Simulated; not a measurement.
Debugging a point defect in a supercell of ZrS2, space group P-3m1 (the DFT code, driven from Python).

`zrs2.py`
```python
"""Point defect (antisite) in ZrS2."""

import dft as az
import numpy as np

params = {
    "smearing": "gaussian",
    "sigma": 0.02,
}


def main() -> None:
    cell = (
        az.Lattice.of((3.691383, 0.0, 0.0), (-1.845691, 3.196831, 0.0), (0.0, 0.0, 6.041077))
        .atom("Zr", (0.0, 0.0, 0.0))
        .atom("S", (2 / 3, 1 / 3, 0.76209))
        .atom("S", (1 / 3, 2 / 3, 0.23791))
    )
    host = cell.supercell(2, 2, 1)
    defective = host.substitution("Zr", at=(1 / 3, 2 / 3, 0.23791), replaces="S")

    def with_settings(structure):
        return (
            structure
            .basis(35 * az.Ry)
            .kpoints(2)
            .pseudopotentials("paw")
            .functional(az.Functional.PBE)
            .occupations(params["smearing"], width=params["sigma"])
            .band_table()
        )


    perfect = with_settings(host).run(threads=1).report
    calculation = (
        with_settings(defective)
        .relax(force_tolerance=0.02, max_steps=25)
    )
    outcome = calculation.run(threads=1)
    rep = outcome.report

    n_host, n_defect = len(perfect["lattice"]["sites"]), len(rep["lattice"]["sites"])
    print(f"perfect cell: {n_host} atoms, F = {perfect['free_energy_ev']:.4f} eV")
    print(f"defect cell:  {n_defect} atoms, F = {rep['free_energy_ev']:.4f} eV")
    # chemical potentials are still to be added to this difference
    print(f"difference {rep['free_energy_ev'] - perfect['free_energy_ev']:.4f} eV (no chemical potentials)")

    for label, run in (("perfect", perfect), ("defect", rep)):
        levels, filled = np.array(run["eigenvalues_ev"][0]), np.array(run["occupations"][0])
        top = int(np.argmin(np.abs(levels - run["fermi_energy_ev"])))
        window = slice(max(top - 3, 0), top + 4)
        print(label, "levels near E_F at the first k-point:", ", ".join(f"{e - run['fermi_energy_ev']:.2f} ({f:.2f})" for e, f in zip(levels[window], filled[window])))

    for site in outcome.lattice.sites:
        print(f"{site.symbol:2s}", " ".join(f"{v:8.4f}" for v in site.position_ang))


if __name__ == "__main__":
    main()
```

`python zrs2.py` gives:
```text
Traceback (most recent call last):
  File "zrs2.py", line 59, in <module>
    main()
    ~~~~^^
  File "zrs2.py", line 34, in main
    perfect = with_settings(host).run(threads=1).report
              ~~~~~~~~~~~~~^^^^^^
  File "zrs2.py", line 25, in with_settings
    .basis(35 * az.Ry)
     ^^^^^
AttributeError: 'Crystal' object has no attribute 'basis'
```

Find the fault and give the corrected script.

The fault: settings are called on the crystal, without .calculation(). The correction:

```diff
--- before
+++ after
@@ -23,3 +23,3 @@
         return (
-            structure
+            structure.calculation()
             .basis(35 * az.Ry)
```

With that change:

```console
$ python zrs2.py
perfect cell: 12 atoms, F = -23970.2756 eV
defect cell:  12 atoms, F = -27249.9825 eV
difference -3279.7069 eV (no chemical potentials)
perfect levels near E_F at the first k-point: -1.64 (2.00), -0.56 (2.00), -0.56 (2.00), -0.52 (2.00), 0.69 (0.00), 0.69 (0.00), 0.69 (0.00)
defect levels near E_F at the first k-point: -0.95 (2.00), -0.68 (2.00), -0.68 (2.00), -0.40 (2.00), 0.52 (0.00), 0.52 (0.00), 0.67 (0.00)
Zr  -0.0000  -0.0719  -0.1193
S    1.8320   1.0735   4.3666
Zr   0.0000   2.1312   3.1334
Zr  -1.9079   3.2328  -0.1193
S    0.0000   4.2466   4.3666
S   -1.8137   5.3465   1.3432
Zr   3.6914  -0.0000  -0.1964
S    5.5508   1.0735   4.3666
S    3.6914   2.0942   1.3432
Zr   1.9079   3.2328  -0.1193
S    3.6914   4.2624   4.4558
S    1.8137   5.3465   1.3432
```

Caveats:
- Total energies depend on the potentials; only differences at equal settings carry meaning. A total without «per atom» is that of the cell as typed.
- No spin polarisation was allowed.
- Extra carriers fill band states at a few k-points, so forces and energy hang on the mesh.
- The computed bands are complete only to about 2.0 eV above the Fermi level.
- The difference holds no chemical potentials.
- Each cell's levels count from its own Fermi level and aren't aligned; one k-point can hide that the defect cell is metallic.
- The structure comes from a database of computed cells and needn't be a stable or known phase.
- Gaps and levels are Kohn-Sham values on a finite set of k-points, without spin-orbit coupling.
- The supercell is small, so the defect meets its images and the energies aren't those of an isolated defect; a partly filled defect level may also lower its energy by spin or distortion. For a charged cell the difference holds no correction, alignment or term for the electrons' reservoir.
- The whole script took 35 s on 1 thread of Intel(R) Xeon(R) 6975P-C (Granite Rapids), with other jobs on the host, peak memory 0.65 GiB.

(Lines on the test bed's own set-up are left out of the output.)
